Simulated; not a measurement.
# CH₄BOSb: inputs that go wrong

Aim: try 3 inputs for CH₄BOSb as typed, read how each ends, and find what has to change.

The runs use an electronic-structure code, Gaussian basis; the settings change from run to run.

1 further run of the same task is left out (for a known fault of the program).

## Step 1: The relaxed structure

An earlier PBE0-D4 in a triple-zeta def2 set relaxation fixed the geometry. Sb takes a core potential in def2 sets; no spin-orbit term is included.

SMILES `[BH]1C[O][SbH]1`, 8 atoms, charge 0, spin multiplicity 1.

Atoms are counted from 1 here; the program's logs count them from 0.

Bond lengths: B1–C2 1.559 Å, B1–Sb4 2.245 Å, B1–H5 1.190 Å, C2–O3 1.431 Å, C2–H6 1.106 Å, C2–H7 1.103 Å, O3–Sb4 2.012 Å, Sb4–H8 1.728 Å. Angles: C2–B1–Sb4 86.2°, C2–B1–H5 131.7°, Sb4–B1–H5 142.0°, B1–C2–O3 106.4°, B1–C2–H6 109.8°, B1–C2–H7 114.1°, O3–C2–H6 110.6°, O3–C2–H7 111.0°, H6–C2–H7 104.9°, C2–O3–Sb4 99.1°, B1–Sb4–O3 68.2°, B1–Sb4–H8 85.4°, O3–Sb4–H8 94.9°.

## Step 2: Try 1

Input file in.yaml:

```yaml
crystal:
  periodic: [false, false, false]
  atoms:
    - {symbol: B, position_ang: [-0.289139, 0.422276, -0.774107]}
    - {symbol: C, position_ang: [0.709166, 0.445522, 0.256312]}
    - {symbol: O, position_ang: [0.917621, -0.901175, 0.456381]}
    - {symbol: Sb, position_ang: [-0.545800, -1.595557, -0.726985]}
    - {symbol: H, position_ang: [-0.685561, 1.564616, -1.207076]}
    - {symbol: H, position_ang: [0.598038, 0.759772, 1.428154]}
    - {symbol: H, position_ang: [1.787894, 0.879614, -0.004432]}
    - {symbol: H, position_ang: [-1.774149, -1.546459, 0.178987]}
basis:
  gaussian: {orbitals: def2-SVPD}
hamiltonian: {xc: {name: wB97X}}
accuracy: high
relax: {f_tol: 0.001, max_steps: 1}
```

On the command line:

```console
$ dft run in.yaml --threads 2 --pin off --events-out ev --progress --plain --max-ram 4352MiB
```

The program printed:

```text
Functional definition: wB97X
  name "wB97X"
  cite "Chai & Head-Gordon, J. Chem. Phys. 128, 084106 (2008) doi:10.1063/1.2834918"
  cite "Becke, J. Chem. Phys. 107, 8554 (1997) doi:10.1063/1.475007"
  parameter omega = 0.3/bohr
  parameter cx = 0.157706
  parameter cx1 = 0.726479
  parameter cx2 = 1.04760
  parameter cx3 = -5.70635
  parameter cx4 = 13.2794
  parameter css1 = -4.33879
  parameter css2 = 18.2308
  parameter css3 = -31.7430
  parameter css4 = 17.2901
  parameter cos1 = 2.37031
  parameter cos2 = -11.3995
  parameter cos3 = 6.58405
  parameter cos4 = -3.78132
  # The coefficients of nought are those of the uniform gas.
  exchange = spin_sum(e_x_unif_sr(omega)*poly(b97_u_x, 1 - cx, cx1, cx2, cx3, cx4)) + cx*exact_x_sr(omega)
      + exact_x_lr(omega)
  correlation = spin_sum(e_c_pw_same_spin*poly(b97_u_same, 1, css1, css2, css3, css4))
      + integral(e_c_pw_opposite_spin*poly(b97_u_opposite, 1, cos1, cos2, cos3, cos4))
2892 factors; integrals over basis functions are off by at most 1.8e-9 eV
565 factors; integrals over basis functions are off by at most 7.1e-10 eV
mean field evaluation 1: about -10351.5894 eV, gradient 4.9e1 eV
mean field evaluation 2: about -10346.3806 eV, gradient 7.4e1 eV
mean field evaluation 4: about -10356.8009 eV, gradient 2.6e0 eV
mean field evaluation 8: about -10356.8729 eV, gradient 1.5e-1 eV
mean field evaluation 16: about -10356.8732 eV, gradient 2.0e-4 eV
mean field -10356.87316646 eV, -380.6080687266 hartree, gradient 3.4e-8 eV, S^2 0.000000; 0 other end points of the search recorded, 0 dependent functions left out
the calculation of the forces begins
reference -10356.87316290 eV, -380.6080685959 hartree; 23, 23 occupied and 104, 104 virtual orbitals, 2892 factors
relax step   1: F+E_penalty+E_count = -10356.87316646 eV  Δ(F+E_penalty+E_count) = +0.000e0 eV  max|allowed force component| = 6.998e0 eV/Å  Δτ_max = 0.0000 Å  (37 SCF iters, accepted)
Error: geometry relaxation did not converge after 1 steps: max|allowed force component| = 7.00e0 eV/Å (threshold 1.0e-3). Raise `relax.max_steps` over both its present limit and 1, loosen `relax.f_tol`, or start from a geometry closer to equilibrium. Where this run's directory can be resumed (`checkpoint.write`), a resume goes on for up to `relax.max_steps` more
```

Run time: 28 s. Hardware: 2 threads of Arm Neoverse V2, shared host; peak memory 0.92 GiB.

Diagnosis: The run did not converge. The relaxation is allowed too few steps for its threshold. The start was also shaken off the relaxed geometry, so there is far to go. To mend it, raise relax.max_steps.

## Step 3: Try 2

Input file in.yaml:

```yaml
crystal:
  periodic: [false, false, false]
  atoms:
    - {symbol: B, position_ang: [-0.361508, 0.633512, -0.736600]}
    - {symbol: C, position_ang: [0.759290, 0.368518, 0.315732]}
    - {symbol: O, position_ang: [0.978177, -0.992887, 0.421129]}
    - {symbol: Sb, position_ang: [-0.573038, -1.730890, -0.962950]}
    - {symbol: H, position_ang: [-0.938160, 1.585450, -1.186261]}
    - {symbol: H, position_ang: [0.314659, 0.618345, 1.440902]}
    - {symbol: H, position_ang: [1.725589, 0.979679, 0.232331]}
    - {symbol: H, position_ang: [-1.798467, -1.459220, 0.234227]}
basis:
  gaussian: {orbitals: def2-mTZVP}
magnetization: {spin_polarized: true, initial_magnetization: 4}
hamiltonian: {xc: {name: r2SCAN50}}
accuracy: high
output: {forces: true}
```

The command is unchanged.

The program printed (excerpt; [...] marks lines left out):

```text
Functional definition: r2SCAN50
  name "r2SCAN50"
  cite "Bursch, Neugebauer, Ehlert & Grimme, J. Chem. Phys. 156, 134105 (2022) doi:10.1063/5.0086040"
  cite "Furness, Kaplan, Ning, Perdew & Sun, J. Phys. Chem. Lett. 11, 8208 (2020) doi:10.1021/acs.jpclett.0c02405"
  cite "Furness, Kaplan, Ning, Perdew & Sun, J. Phys. Chem. Lett. 11, 9248 (2020) doi:10.1021/acs.jpclett.0c03077"
  parent r2scan
[...]
2391 factors; integrals over basis functions are off by at most 3.7e-9 eV
[...]
mean field -10354.99982184 eV, -380.5392245817 hartree, gradient 8.3e-8 eV, S^2 6.037461; 2 other end points of the search recorded, 0 dependent functions left out
[...]
reference -10354.99982442 eV, -380.5392246763 hartree; 25, 21 occupied and 85, 89 virtual orbitals, 2391 factors
Total energy: -10354.99982442 eV, -380.5392246763 hartree
Atom 0 at    -0.361508     0.633512    -0.736600 Å, force     0.397089     1.410717    -0.463816 eV/Å
Atom 1 at     0.759290     0.368518     0.315732 Å, force     0.069524     0.850127     2.410167 eV/Å
Atom 2 at     0.978177    -0.992887     0.421129 Å, force     2.047399     1.577579     1.312955 eV/Å
Atom 3 at    -0.573038    -1.730890    -0.962950 Å, force    -2.619904    -0.821079    -1.314210 eV/Å
Atom 4 at    -0.938160     1.585450    -1.186261 Å, force     0.106318    -0.846446    -0.093903 eV/Å
Atom 5 at     0.314659     0.618345     1.440902 Å, force     1.060066    -0.433550    -2.042569 eV/Å
Atom 6 at     1.725589     0.979679     0.232331 Å, force    -1.291496    -1.115361     0.321678 eV/Å
Atom 7 at    -1.798467    -1.459220     0.234227 Å, force     0.231005    -0.621987    -0.130302 eV/Å
Dipole moment:     0.150145    -0.139154     0.211262 e Å
```

Wall time 36 s (2 threads of Arm Neoverse V2, shared host); peak memory 0.79 GiB.

Diagnosis: It ended without an error, which proves nothing about the input. The spin is set far too high for this molecule. Its coordinates are also moved off the relaxed structure. It asks for 4 unpaired electrons; the ground state has 0. Its energy belongs to an excited spin state, not the ground state. Fix: set initial_magnetization back to that of the ground state.

## Step 4: Try 3

Input file in.yaml:

```yaml
crystal:
  periodic: [false, false, false]
  atoms:
    - {symbol: B, position_ang: [-0.370871, 0.589527, -0.709934]}
    - {symbol: C, position_ang: [0.707238, 0.357363, 0.391829]}
    - {symbol: O, position_ang: [0.896688, -1.057832, 0.480038]}
    - {symbol: Sb, position_ang: [-0.479731, -1.647756, -0.863491]}
    - {symbol: H, position_ang: [-0.861370, 1.585020, -1.140804]}
    - {symbol: H, position_ang: [0.350926, 0.763298, 1.356758]}
    - {symbol: H, position_ang: [1.663230, 0.873194, 0.202944]}
    - {symbol: H, position_ang: [-1.814009, -1.519915, 0.226862]}
basis:
  gaussian: {orbitals: def2-TZVPD}
hamiltonian: {xc: {name: HF}}
correlation: {active_space: {window: {electrons: 6, orbitals: 2}}}
```

The command is unchanged.

The program printed:

```text
Functional definition: HF
  name "HF"
  cite "Fock, Z. Phys. 61, 126 (1930) doi:10.1007/BF01340294"
  parent pbe
  exchange = exact_x
  correlation = 0
1525 factors; integrals over basis functions are off by at most 8.1e-4 eV
mean field evaluation 1: about -10309.2776 eV, gradient 3.9e1 eV
mean field evaluation 2: about -10309.3591 eV, gradient 3.9e1 eV
mean field evaluation 4: about -10312.9704 eV, gradient 4.4e0 eV
mean field evaluation 8: about -10313.0539 eV, gradient 3.9e-1 eV
mean field evaluation 16: about -10293.8313 eV, gradient 1.3e1 eV
mean field -10313.05502262 eV, -378.9977816414 hartree, gradient 7.7e-6 eV, S^2 0.000000; 1 other end points of the search recorded, 0 dependent functions left out
reference -10313.05502262 eV, -378.9977816414 hartree; 23, 23 occupied and 183, 183 virtual orbitals, 1525 factors
Error: 6 electrons in 2 orbitals form no window around the highest filled level of the reference
```

It took 3.4 s on 2 threads of Arm Neoverse V2, shared host; peak memory 0.54 GiB.

Diagnosis: It ended in an error. The active space doesn't fit the electrons. Cure: choose a window whose electrons and orbitals fit the reference.

## Step 5: How the tries ended

| try | level | ended | cause | time |
| --- | --- | --- | --- | --- |
| 1 | wB97X/def2-SVPD | not converged | the relaxation is allowed too few steps for its threshold | 28 s |
| 2 | r2SCAN50/def2-mTZVP | converged | the spin is set far too high for this molecule | 36 s |
| 3 | HF/def2-TZVPD | stopped by an error | the active space doesn't fit the electrons | 3.4 s |

**Reading.** 1 not converged, 1 converged, 1 stopped by an error. The dangerous case is the input that converges on a wrong geometry, charge, spin, basis or grid: often only a look at the input shows it.
